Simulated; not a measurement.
**ThS: stress in a strained cell**

Aim: deform ThS (equal xy, yz and zx engineering shear strains of +3 %) and compute stress, forces and field gradients with LAPW, PAW and all-electron datasets made for the crystal.

Computed with an electronic-structure code (DFT PBE, scalar-relativistic, unless a step's input says otherwise).

### 1 Starting point

The structure is cubic, space group Fm-3m (No. 225). The conventional cell has a = 5.682 Å, b = 5.682 Å, c = 5.682 Å, α = 90.00°, β = 90.00°, γ = 90.00°. Th (site symmetry m-3m) is surrounded by 6 S at 2.84 Å. S (site symmetry m-3m) is surrounded by 6 Th at 2.84 Å.

As a file:

```xyz
2
Lattice="0.0000 2.8410 2.8410 2.8410 0.0000 2.8410 2.8410 2.8410 0.0000" Properties=species:S:1:pos:R:3 pbc="T T T"
Th    0.0000    0.0000    0.0000
S     2.8410    2.8410    2.8410
```

Atoms are numbered in the order of the input: Th1, S2.

### 2 After the deformation

Space group Fm-3m before, R-3m after.

### 3 LAPW, all electrons

input.yaml reads:

```yaml
crystal:
  lattice:
    - [0.08523, 2.883615, 2.883615]
    - [2.883615, 0.08523, 2.883615]
    - [2.883615, 2.883615, 0.08523]
  atoms:
    - { symbol: Th, position: [0.0, 0.0, 0.0] }
    - { symbol: S, position: [0.5, 0.5, 0.5] }
kpoints:
  mp_grid: { grid: [7, 7, 7] }
scf:
  occupations: { method: fermi_dirac, width: 0.03 }
hamiltonian:
  xc: pbe
  pseudopotentials: { kind: all_electron, lapw: { basis_error: 0.001 } }
output:
  forces: true
  stress: true
  eigenvalues: true
```

Command:

```console
> dft run input.yaml --threads 1 --pin off --max-ram 2048MiB --backend cpu --events-out ev --progress --plain --runs-dir out
```

Log (excerpt; [...] marks lines left out):

```text
LAPW: plane waves up to 6.903 Å⁻¹, error target 1.0e-3 eV per atom; small_component_spin mean_spin; S in spheres of 1.293 Å, 14 of its electrons in bands, Dirac shells []; Th in spheres of 1.548 Å, 30 of its electrons in bands, Dirac shells []
[...]
Pseudopotentials: kind: all_electron
Pseudopotential: Th, LAPW, valence charge 30, Koelling and Harmon's equation, gaussian nucleus
Pseudopotential: S, LAPW, valence charge 14, Koelling and Harmon's equation, gaussian nucleus
Functional definition: PBE
[...]
Crystal: 2 atoms, lattice volume = 45.830 Å³
Basis set: ecut = 181.5323667899771 eV, 259 PW (Γ), exchange–correlation at level 2
Bands: 27, of which v1, the nominal top of the filled ones, is band 22 counted from 1 (21 counted from 0)
Symmetry: 12 space group operations
Space group: R-3m (ITA 166), of the structure as read, at distance tolerance 3.6e-5 Å
k-points: 44 of 343
[...]
SCF iter   1: F=—  HF=-730169.283376 eV  |F-HF|=—  |Δ(HF+E_count)|=         —  Δρ=1.74e-2  dr2=2.51e-1  ethr=5.70e-4  ⟨swp⟩=2.4  Hψ=7911  notcnv=0
[...]
the basis was enlarged: its passes take 92.4 KiB over the memory plan, 1 of 1 planned eigensolver slots
[...]
SCF iter   9: F=-730169.186216 eV  HF=-730169.186216 eV  |F-HF|=1.85e-8  |Δ(HF+E_count)|=   1.51e-9  Δρ=1.00e-5  dr2=7.22e-8  ethr=1.15e-9  ⟨swp⟩=3.0  Hψ=3756  notcnv=0
[...]
SCF converged after 9 iterations
Free energy (F): -730169.186216 eV
[...]
E sigma→0 (E₀):  -730169.184168 eV
Entropy (-TS):   -0.004095 eV (-2.047 meV/atom)
Fermi energy:    19.381329 eV
[...]
--- Forces (eV/Å), atoms counted from 1 ---
  atom   1  Th     0.00000000     0.00000000    -0.00000000
  atom   2  S     -0.00000000     0.00000000    -0.00000000
[...]
--- Stress (GPa, compression-positive) ---
        2.173234      -0.671308      -0.671308
       -0.671308       2.173234      -0.671308
       -0.671308      -0.671308       2.173234
  P = ⅓ Tr σ = 2.1732 GPa (21.732 kbar)
--- Band table (eV; the first three rows and the last of 44) ---
[...]
```

Run time: 5.7 s. Hardware: 1 thread of Intel Xeon 6975P-C (Granite Rapids), shared host; peak memory 0.41 GiB.

In short: pressure 2.17 GPa; no gap.

### 4 PAW with frozen cores

input.yaml, as its differences from that of step 3:

```diff
@@ -14,3 +14,3 @@
   xc: pbe
-  pseudopotentials: { kind: all_electron, lapw: { basis_error: 0.001 } }
+  pseudopotentials: { kind: paw }
 output:
@@ -19 +19,6 @@
   eigenvalues: true
+  efg: { contact_densities: true }
+  write_density: true
+  write_potential: true
+  elf: true
+  volumetric_format: npy
```

Command:

```console
> dft run input.yaml --threads 1 --pin off --max-ram 2048MiB --backend cpu --events-out ev --progress --plain --runs-dir out
```

Log (excerpt; [...] marks lines left out):

```text
Th: output.efg is read without spin–orbit coupling, which moves field gradients at and beside such atoms by some per cent and up to a factor of two; PAW files take it under magnetization.noncollinear and magnetization.spin_orbit
[...]
Pseudopotentials: kind: paw
Pseudopotential: Th, paw, valence charge 12, recommended cutoff 420 eV (normal)
Pseudopotential: S, paw, valence charge 6, recommended cutoff 420 eV (normal)
Functional definition: PBE
[...]
Crystal: 2 atoms, lattice volume = 45.830 Å³
Basis set: ecut = 420 eV, 893 PW (Γ), exchange–correlation on 60×60×60 points (8 copies of the dense FFT grid, shifted against one another)
Bands: 13, of which v1, the nominal top of the filled ones, is band 9 counted from 1 (8 counted from 0)
Symmetry: 12 space group operations
Space group: R-3m (ITA 166), of the structure as read, at distance tolerance 3.6e-5 Å
k-points: 44 of 343
[...]
--- Forces (eV/Å), atoms counted from 1 ---
  atom   1  Th     0.00000000     0.00000000    -0.00000000
  atom   2  S      0.00000000    -0.00000000     0.00000000
[...]
--- Stress (GPa, compression-positive) ---
        2.115202      -0.672756      -0.672756
       -0.672756       2.115202      -0.672756
       -0.672756      -0.672756       2.115202
  P = ⅓ Tr σ = 2.1152 GPa (21.152 kbar)
--- PAW observables at the nuclei: V_zz in 10²¹ V/m², potentials from the cell's mean, atoms counted from 1 ---
  atom   1  Th V_zz =    -1.501914   η = 0.0000   by run symmetry: allowed
            electrostatic potential = -20420.436166 V   contact ρ = 31074534.004936 e/Å³
  atom   2  S  V_zz =    +0.333901   η = 0.0000   by run symmetry: allowed
            electrostatic potential = -1642.675537 V   contact ρ = 19765.055133 e/Å³
--- Band table (eV; the first three rows and the last of 44) ---
  k-point 0: bands = ["-24.7115", "-2.5164", "-2.3866", "-2.3866", "0.2364", "10.9426", "11.0485", "11.0485", "14.2512", "14.7992", "14.7992", "15.8597", "15.8768"]
[...]
```

Wall time 3 s (1 thread of Intel Xeon 6975P-C (Granite Rapids), shared host); peak memory 0.59 GiB.

This run gives: pressure 2.12 GPa; no gap; Vzz Th1 -1.50 (η = 0.00), S2 0.33 (η = 0.00) (10²¹ V/m²).

The fields are shown in the conventional cell of this run's space group, carried over from its grid by interpolation.

Density in a lattice plane of the grid's cell (edges 3.96 and 10.14 Å, at 0.000 of the third edge), which holds Th and S.

Ten even steps from ' ' (0.08 e/Å³) to '@' (1.54 e/Å³):
```
%%@@**..      ..**@@
++==..    ..    ..==
        ......      
        ......      
        ......      
        ..::..      
      ..::--::..    
--::..  ......  ..::
****--..      ..--**
  ++++..      ..++++
****--..      ..--**
--::..  ......  ..::
      ..::--::..    
        ..::..      
        ......      
        ......      
        ......      
++==..    ..    ..==
%%@@**..      ..**@@
--**@@::      ::@@**
```
Columns run along the first of these edges and rows up along the second, over one cell in 10 and 20 even steps from the bottom left corner. Atoms in the plane (fractional): Th at (0.00, 0.00), S at (1.00, 0.50).

ELF in the same plane.

Ten even steps from ' ' (0.00) to '@' (0.84):
```
++%%%%--..::..--%%%%
@@##--::==**==::--##
::....==##%%##==....
::::::==++**++==::::
--::::..::::::..::::
--::..::--==--::..::
==--..::++##++::..--
@@%%++..::--::..++%%
**@@@@++......++@@@@
  ==@@%%::..::%%@@==
**@@@@++......++@@@@
@@%%++..::--::..++%%
==--..::++##++::..--
--::..::--==--::..::
--::::..::::::..::::
::::::==++**++==::::
::....==##%%##==....
@@##--::==**==::--##
++%%%%--..::..--%%%%
  ..@@++......++@@..
```
Columns run along the first of these edges and rows up along the second, over one cell in 10 and 20 even steps from the bottom left corner. Atoms in the plane (fractional): Th at (0.00, 0.00), S at (1.00, 0.50).

Both are smooth fields of the valence electrons: close to the nuclei they are not physical.

Outside the cores ELF peaks at 0.85 in the shell around S, 0.8 Å from S.

### 5 Datasets made for this crystal

input.yaml, as its differences from that of step 4:

```diff
@@ -14,3 +14,3 @@
   xc: pbe
-  pseudopotentials: { kind: paw }
+  pseudopotentials: { kind: all_electron, datasets: crystal }
 output:
@@ -20,5 +20 @@
   efg: { contact_densities: true }
-  write_density: true
-  write_potential: true
-  elf: true
-  volumetric_format: npy
```

Command:

```console
> dft run input.yaml --threads 1 --pin off --max-ram 2048MiB --backend cpu --events-out ev --progress --plain --runs-dir out
```

Log (excerpt; [...] marks lines left out):

```text
[...]
band count auto-derived: 22 (N_el = 18.0; filled up to band 9; 13 by the electrons, moments and atoms)
Th: output.efg is read without spin–orbit coupling, which moves field gradients at and beside such atoms by some per cent and up to a factor of two; PAW files take it under magnetization.noncollinear and magnetization.spin_orbit
[...]
Pseudopotentials: kind: all_electron
Pseudopotential: Th, paw, valence charge 12, recommended cutoff 300 eV (normal), Koelling and Harmon's equation, gaussian nucleus
Pseudopotential: S, paw, valence charge 6, recommended cutoff 300 eV (normal), Koelling and Harmon's equation, gaussian nucleus
Functional definition: PBE
[...]
Crystal: 2 atoms, lattice volume = 45.830 Å³
Basis set: ecut = 300 eV, 549 PW (Γ), exchange–correlation on 48×48×48 points (8 copies of the dense FFT grid, shifted against one another)
[...]
  atom   1  Th    -0.00000000     0.00000000    -0.00000000
  atom   2  S     -0.00000000    -0.00000000     0.00000000
[...]
--- Stress (GPa, compression-positive) ---
        2.171442      -0.671211      -0.671211
       -0.671211       2.171442      -0.671211
       -0.671211      -0.671211       2.171442
  P = ⅓ Tr σ = 2.1714 GPa (21.714 kbar)
--- PAW observables at the nuclei: V_zz in 10²¹ V/m², potentials from the cell's mean, atoms counted from 1 ---
  atom   1  Th V_zz =    -1.472181   η = 0.0000   by run symmetry: allowed
            electrostatic potential = -20420.529157 V   contact ρ = 31046996.132527 e/Å³
  atom   2  S  V_zz =    +0.332175   η = 0.0000   by run symmetry: allowed
            electrostatic potential = -1642.540460 V   contact ρ = 19783.150958 e/Å³
--- Band table (eV; the first three rows and the last of 44) ---
  k-point 0: bands = ["-20.5587", "1.6346", "1.7644", "1.7644", "4.3849", "15.0913", "15.1971", "15.1971", "18.4000", "18.9477", "18.9477", "20.0110", "20.0259", "20.0259", "20.1196", "21.8267", "21.8267", "21.9222", "22.8111", "22.8434"]
[...]
```

It took 6.4 s on 1 thread of Intel Xeon 6975P-C (Granite Rapids), shared host; peak memory 0.62 GiB.

In short: pressure 2.17 GPa; no gap; Vzz Th1 -1.47 (η = 0.00), S2 0.33 (η = 0.00) (10²¹ V/m²).

### 6 Stress and forces compared

Stress (GPa, compression positive):

```
          method    xx    yy    zz     yz     xz     xy
            LAPW  2.17  2.17  2.17  -0.67  -0.67  -0.67
             PAW  2.12  2.12  2.12  -0.67  -0.67  -0.67
crystal datasets  2.17  2.17  2.17  -0.67  -0.67  -0.67
```

```
          method  pressure (GPa)  Vzz Th1 (10²¹ V/m²)  Vzz S2 (10²¹ V/m²)  SCF cycles, all passes   time
            LAPW            2.17                    –                   –                       9  5.7 s
             PAW            2.12                -1.50                0.33                       6    3 s
crystal datasets            2.17                -1.47                0.33                       9  6.4 s
```

### 7 Summary of results

| quantity | value |
| --- | --- |
| pressure | LAPW 2.17, PAW 2.12, crystal datasets 2.17 GPa |
| largest shear or deviatoric stress (LAPW) | 0.67 GPa |

**Reading.** The largest part of the stress beyond the pressure is 0.67 GPa in size; the atoms are carried along and not relaxed. No run of the undeformed cell stands beside it, so the pressure holds what the given cell had before the change. PAW: stress within 0.06 GPa of LAPW. Crystal datasets: stress within 0.01 GPa of LAPW. Spin-orbit coupling is left out, though the cell holds Th; in elements this heavy it can shift bands and gaps by tenths of an eV.
